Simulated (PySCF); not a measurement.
# CH6AsB (SMILES CB[AsH2]) at SVWN5/6-31G(d) (spherical functions)

Aim: the vertical ionisation energy of CH6AsB at SVWN5/6-31G* (spherical functions), from 2 runs. The job is set up through a Python script.

Program for the calculation: PySCF 2.14.0.

## (1) The structure to begin with

CH6AsB has 9 atoms, charge 0, and is taken as a singlet. As SMILES, `CB[AsH2]`. The shape comes from GFN2-xTB, which is rough for such elements, and wasn't checked as a minimum. This is one conformer, not always the lowest.

Bond lengths: C1–B2 1.567 Å, B2–As3 2.036 Å, C1–H4 1.093 Å, C1–H5 1.088 Å, C1–H6 1.093 Å, B2–H7 1.174 Å, As3–H8 1.508 Å, As3–H9 1.507 Å. Some angles: C1–B2–As3 119.8°, C1–B2–H7 120.1°, As3–B2–H7 120.2°, B2–C1–H4 110.0°, B2–C1–H5 115.5°, B2–C1–H6 110.4°, B2–As3–H8 92.4°, B2–As3–H9 92.0°, H4–C1–H5 107.7°, H4–C1–H6 104.9°.

## (2) A single-point energy at SVWN5/6-31G(d) (spherical functions)

File run.py:

```python
from pyscf import gto, dft

molecule = gto.M(
    atom=[
    ('C', (-0.669400, 0.978610, -0.753440)),
    ('B', (0.372700, -0.061900, -0.219080)),
    ('As', (-0.027060, -1.111450, 1.478610)),
    ('H', (-1.622760, 0.482480, -0.953920)),
    ('H', (-0.378410, 1.512160, -1.655940)),
    ('H', (-0.894950, 1.721140, 0.016000)),
    ('H', (1.377420, -0.239500, -0.800340)),
    ('H', (0.478160, -2.398890, 0.876330)),
    ('H', (1.364310, -0.882660, 2.011790)),
],
    charge=0,
    verbose=4,
    basis='6-31g*',
    max_memory=1860,
)

mf = dft.RKS(molecule)
mf.xc = 'svwn'
mf.grids.level = 4
mf.conv_tol = 1e-10
mf.kernel()
if not mf.converged:
    mf = mf.newton().run(mf.mo_coeff, mf.mo_occ)

e_final = mf.e_tot
print('E = %.10f Eh' % e_final)
```

The run is started by

```bash
$ OMP_NUM_THREADS=1 python run.py
```

Standard output:

```text
PySCF version 2.14.0

[INPUT] num. atoms = 9
[INPUT] num. electrons = 50
[INPUT] charge = 0
[INPUT] spin (= nelec alpha-beta = 2S) = 0
[INPUT] symmetry False subgroup None
[INPUT] Mole.unit = angstrom
[INPUT] Symbol           X                Y                Z      unit          X                Y                Z       unit  Magmom
[INPUT]  1 C     -0.669400000000   0.978610000000  -0.753440000000 AA   -1.264982667784   1.849304882761  -1.423795251292 Bohr   0.0
[INPUT]  2 B      0.372700000000  -0.061900000000  -0.219080000000 AA    0.704300926625  -0.116974047111  -0.414001199370 Bohr   0.0
[INPUT]  3 As    -0.027060000000  -1.111450000000   1.478610000000 AA   -0.051135988931  -2.100336101148   2.794167945043 Bohr   0.0
[INPUT]  4 H     -1.622760000000   0.482480000000  -0.953920000000 AA   -3.066571965899   0.911755060580  -1.802647544745 Bohr   0.0
[INPUT]  5 H     -0.378410000000   1.512160000000  -1.655940000000 AA   -0.715091262797   2.857568256522  -3.129273078712 Bohr   0.0
[INPUT]  6 H     -0.894950000000   1.721140000000   0.016000000000 AA   -1.691210395180   3.252483222034   0.030235617993 Bohr   0.0
[INPUT]  7 H      1.377420000000  -0.239500000000  -0.800340000000 AA    2.602946558498  -0.452589406833  -1.512423406534 Bohr   0.0
[INPUT]  8 H      0.478160000000  -2.398890000000   0.876330000000 AA    0.903591443722  -4.533245102958   1.656023694740 Bohr   0.0
[INPUT]  9 H      1.364310000000  -0.882660000000   2.011790000000 AA    2.578172249005  -1.667985661109   3.801732120139 Bohr   0.0

nuclear repulsion = 153.094843714831
number of shells = 36
number of NR pGTOs = 173
number of NR cGTOs = 72
basis = 6-31g*
ecp = {}

******** <class 'pyscf.dft.rks.RKS'> ********
method = RKS
initial guess = minao
damping factor = 0
level_shift factor = 0
DIIS = <class 'pyscf.scf.diis.CDIIS'>
diis_start_cycle = 1
diis_space = 8
diis_damp = 0
SCF conv_tol = 1e-10
SCF conv_tol_grad = None
SCF max_cycles = 50
direct_scf = True
direct_scf_tol = 1e-13
XC library pyscf.dft.libxc version 7.0.0
    S. Lehtola, C. Steigemann, M. J.T. Oliveira, and M. A.L. Marques.,  SoftwareX 7, 1–5 (2018)
XC functionals = svwn
    P. A. M. Dirac.,  Math. Proc. Cambridge Philos. Soc. 26, 376 (1930)
    F. Bloch.,  Z. Phys. 57, 545 (1929)
    S. H. Vosko, L. Wilk, and M. Nusair.,  Can. J. Phys. 58, 1200 (1980)
radial grids:
    Treutler-Ahlrichs [JCP 102, 346 (1995); DOI:10.1063/1.469408] (M4) radial grids

becke partition: Becke, JCP 88, 2547 (1988); DOI:10.1063/1.454033
pruning grids: <function nwchem_prune>
grids dens level: 4
symmetrized grids: False
atomic radii adjust function: <function treutler_atomic_radii_adjust>
small_rho_cutoff = 0
Set gradient conv threshold to 1e-05
Initial guess from minao.
tot grids = 181152
init E= -2297.34111219784
  HOMO = -0.293217194069789  LUMO = -0.151226137199451  gap/eV = 3.86377
cycle= 1 E= -2298.06605596508  delta_E= -0.725  |g|= 0.522  |ddm|= 2.62
  HOMO = -0.175534938102663  LUMO = -0.0490249356638448  gap/eV = 3.44251
cycle= 2 E= -2298.00479805295  delta_E= 0.0613  |g|= 0.678  |ddm|=  1.2
  HOMO = -0.208022734814826  LUMO = -0.0988047337167002  gap/eV = 2.97197
cycle= 3 E= -2298.13018083988  delta_E= -0.125  |g|= 0.0922  |ddm|= 0.776
  HOMO = -0.216369838722007  LUMO = -0.0958282825585184  gap/eV = 3.28010
cycle= 4 E= -2298.13261450555  delta_E= -0.00243  |g|= 0.0112  |ddm|= 0.14
  HOMO = -0.216081227987946  LUMO = -0.0978015412824549  gap/eV = 3.21855
cycle= 5 E= -2298.13263690887  delta_E= -2.24e-05  |g|= 0.00937  |ddm|= 0.0298
  HOMO = -0.216162398924139  LUMO = -0.096730018121455  gap/eV = 3.24992
cycle= 6 E= -2298.13266651566  delta_E= -2.96e-05  |g|= 0.000711  |ddm|= 0.0127
  HOMO = -0.216200696562452  LUMO = -0.0967952785285364  gap/eV = 3.24919
cycle= 7 E= -2298.13266667259  delta_E= -1.57e-07  |g|= 0.00021  |ddm|= 0.00115
  HOMO = -0.216166371140526  LUMO = -0.0967810236242781  gap/eV = 3.24864
cycle= 8 E= -2298.13266668207  delta_E= -9.49e-09  |g|= 6.55e-05  |ddm|= 0.000356
  HOMO = -0.216177664782114  LUMO = -0.0967899434894592  gap/eV = 3.24871
cycle= 9 E= -2298.13266668316  delta_E= -1.08e-09  |g|= 1.33e-05  |ddm|= 0.000109
  HOMO = -0.216177784677713  LUMO = -0.0967904525444081  gap/eV = 3.24869
cycle= 10 E= -2298.13266668321  delta_E= -5.37e-11  |g|= 3.21e-06  |ddm|= 2.31e-05
  HOMO = -0.216177925767045  LUMO = -0.0967900173591665  gap/eV = 3.24871
Extra cycle  E= -2298.13266668321  delta_E=    0  |g|= 4.05e-06  |ddm|= 1.3e-05
converged SCF energy = -2298.13266668321
E = -2298.1326666832 Eh
```

It took 8.1 s on 1 thread of Arm Neoverse V2, shared host; peak memory 0.24 GiB.

## (3) The doublet cation

File mol.xyz:

```xyz
9

C     -0.669400     0.978610    -0.753440
B      0.372700    -0.061900    -0.219080
As    -0.027060    -1.111450     1.478610
H     -1.622760     0.482480    -0.953920
H     -0.378410     1.512160    -1.655940
H     -0.894950     1.721140     0.016000
H      1.377420    -0.239500    -0.800340
H      0.478160    -2.398890     0.876330
H      1.364310    -0.882660     2.011790
```

File calc.py:

```python
from pyscf import gto, dft

mol = gto.M(
    atom='mol.xyz',
    charge=1,
    verbose=4,
    basis='6-31g*',
    max_memory=1860,
    spin=1,
)

calc0 = dft.UKS(mol)
calc0.xc = 'svwn'
calc0.grids.level = 4
calc0.conv_tol = 1e-10
calc0.kernel()
if not calc0.converged:
    calc0 = calc0.newton().run(calc0.mo_coeff, calc0.mo_occ)

energy = calc0.e_tot
print('E(%s) = %.9f' % ('SVWN5', energy))
```

The run is started by

```bash
$ OMP_NUM_THREADS=1 python calc.py
```

Standard output:

```text
PySCF version 2.14.0

[INPUT] num. atoms = 9
[INPUT] num. electrons = 49
[INPUT] charge = 1
[INPUT] spin (= nelec alpha-beta = 2S) = 1
[INPUT] symmetry False subgroup None
[INPUT] Mole.unit = angstrom
[INPUT] Symbol           X                Y                Z      unit          X                Y                Z       unit  Magmom
[INPUT]  1 C     -0.669400000000   0.978610000000  -0.753440000000 AA   -1.264982667784   1.849304882761  -1.423795251292 Bohr   0.0
[INPUT]  2 B      0.372700000000  -0.061900000000  -0.219080000000 AA    0.704300926625  -0.116974047111  -0.414001199370 Bohr   0.0
[INPUT]  3 As    -0.027060000000  -1.111450000000   1.478610000000 AA   -0.051135988931  -2.100336101148   2.794167945043 Bohr   0.0
[INPUT]  4 H     -1.622760000000   0.482480000000  -0.953920000000 AA   -3.066571965899   0.911755060580  -1.802647544745 Bohr   0.0
[INPUT]  5 H     -0.378410000000   1.512160000000  -1.655940000000 AA   -0.715091262797   2.857568256522  -3.129273078712 Bohr   0.0
[INPUT]  6 H     -0.894950000000   1.721140000000   0.016000000000 AA   -1.691210395180   3.252483222034   0.030235617993 Bohr   0.0
[INPUT]  7 H      1.377420000000  -0.239500000000  -0.800340000000 AA    2.602946558498  -0.452589406833  -1.512423406534 Bohr   0.0
[INPUT]  8 H      0.478160000000  -2.398890000000   0.876330000000 AA    0.903591443722  -4.533245102958   1.656023694740 Bohr   0.0
[INPUT]  9 H      1.364310000000  -0.882660000000   2.011790000000 AA    2.578172249005  -1.667985661109   3.801732120139 Bohr   0.0

nuclear repulsion = 153.094843714831
number of shells = 36
number of NR pGTOs = 173
number of NR cGTOs = 72
basis = 6-31g*
ecp = {}

******** <class 'pyscf.dft.uks.UKS'> ********
method = UKS
initial guess = minao
damping factor = 0
level_shift factor = 0
DIIS = <class 'pyscf.scf.diis.CDIIS'>
diis_start_cycle = 1
diis_space = 8
diis_damp = 0
SCF conv_tol = 1e-10
SCF conv_tol_grad = None
SCF max_cycles = 50
direct_scf = True
direct_scf_tol = 1e-13
number electrons alpha = 25  beta = 24
XC library pyscf.dft.libxc version 7.0.0
    S. Lehtola, C. Steigemann, M. J.T. Oliveira, and M. A.L. Marques.,  SoftwareX 7, 1–5 (2018)
XC functionals = svwn
    P. A. M. Dirac.,  Math. Proc. Cambridge Philos. Soc. 26, 376 (1930)
    F. Bloch.,  Z. Phys. 57, 545 (1929)
    S. H. Vosko, L. Wilk, and M. Nusair.,  Can. J. Phys. 58, 1200 (1980)
radial grids:
    Treutler-Ahlrichs [JCP 102, 346 (1995); DOI:10.1063/1.469408] (M4) radial grids

becke partition: Becke, JCP 88, 2547 (1988); DOI:10.1063/1.454033
pruning grids: <function nwchem_prune>
grids dens level: 4
symmetrized grids: False
atomic radii adjust function: <function treutler_atomic_radii_adjust>
small_rho_cutoff = 0
Set gradient conv threshold to 1e-05
tot grids = 181152
init E= -2297.34111219784
[... the frontier-level lines of each cycle are left out ...]

cycle= 1 E= -2297.72991317212  delta_E= -0.389  |g|= 0.386  |ddm|= 1.85
cycle= 2 E= -2297.31141533427  delta_E= 0.418  |g|= 0.795  |ddm|= 1.26
cycle= 3 E= -2297.77057235177  delta_E= -0.459  |g|= 0.157  |ddm|= 1.23
cycle= 4 E= -2297.79170355738  delta_E= -0.0211  |g|= 0.0594  |ddm|= 0.334
cycle= 5 E= -2297.79270857011  delta_E= -0.00101  |g|= 0.0488  |ddm|= 0.153
cycle= 6 E= -2297.79459020417  delta_E= -0.00188  |g|= 0.00634  |ddm|= 0.0706
cycle= 7 E= -2297.79461132529  delta_E= -2.11e-05  |g|= 0.00208  |ddm|= 0.0113
cycle= 8 E= -2297.79461495732  delta_E= -3.63e-06  |g|= 0.000439  |ddm|= 0.00375
cycle= 9 E= -2297.79461508284  delta_E= -1.26e-07  |g|= 8.77e-05  |ddm|= 0.000733
cycle= 10 E= -2297.79461508616  delta_E= -3.32e-09  |g|= 5.56e-05  |ddm|= 0.000206
cycle= 11 E= -2297.79461508881  delta_E= -2.65e-09  |g|= 1.47e-05  |ddm|= 9.97e-05
cycle= 12 E= -2297.79461508893  delta_E= -1.25e-10  |g|= 8.43e-06  |ddm|= 4.09e-05
cycle= 13 E= -2297.79461508902  delta_E= -8.64e-11  |g|= 1.48e-06  |ddm|= 2.03e-05
Extra cycle  E= -2297.79461508901  delta_E= 1.27e-11  |g|= 3.39e-06  |ddm|= 9.15e-06
converged SCF energy = -2297.79461508901  <S^2> = 0.75116135  2S+1 = 2.001161
E(SVWN5) = -2297.794615089
```

Run time: 17 s. Hardware: 1 thread of Arm Neoverse V2, shared host; peak memory 0.24 GiB.

## (4) What came out

Level: SVWN5/6-31G* (spherical functions).

| quantity | value |
| --- | --- |
| singlet CH6AsB: total energy | -2298.13267 Eh |
| singlet CH6AsB: dipole moment | 1.32 D |
| singlet CH6AsB: HOMO energy | -5.88 eV |
| singlet CH6AsB: LUMO energy | -2.63 eV |
| singlet CH6AsB: HOMO–LUMO gap | 3.25 eV |
| doublet cation: total energy | -2297.79462 Eh |
| doublet cation: HOMO energy (highest over α and β) | -13.24 eV |
| doublet cation: LUMO energy (lowest over α and β) | -12.46 eV |
| doublet cation: ⟨S²⟩ | 0.751 |
| vertical ionisation energy (to the doublet cation) | 9.199 eV |

What this shows: Removing an electron at fixed nuclei costs 9.20 eV (212 kcal/mol). The negative HOMO energy of the first species, 5.88 eV, lies 3.32 eV below that difference. Mulliken charges (doublet cation) run from -0.69 on C1 to +0.28 on H5.
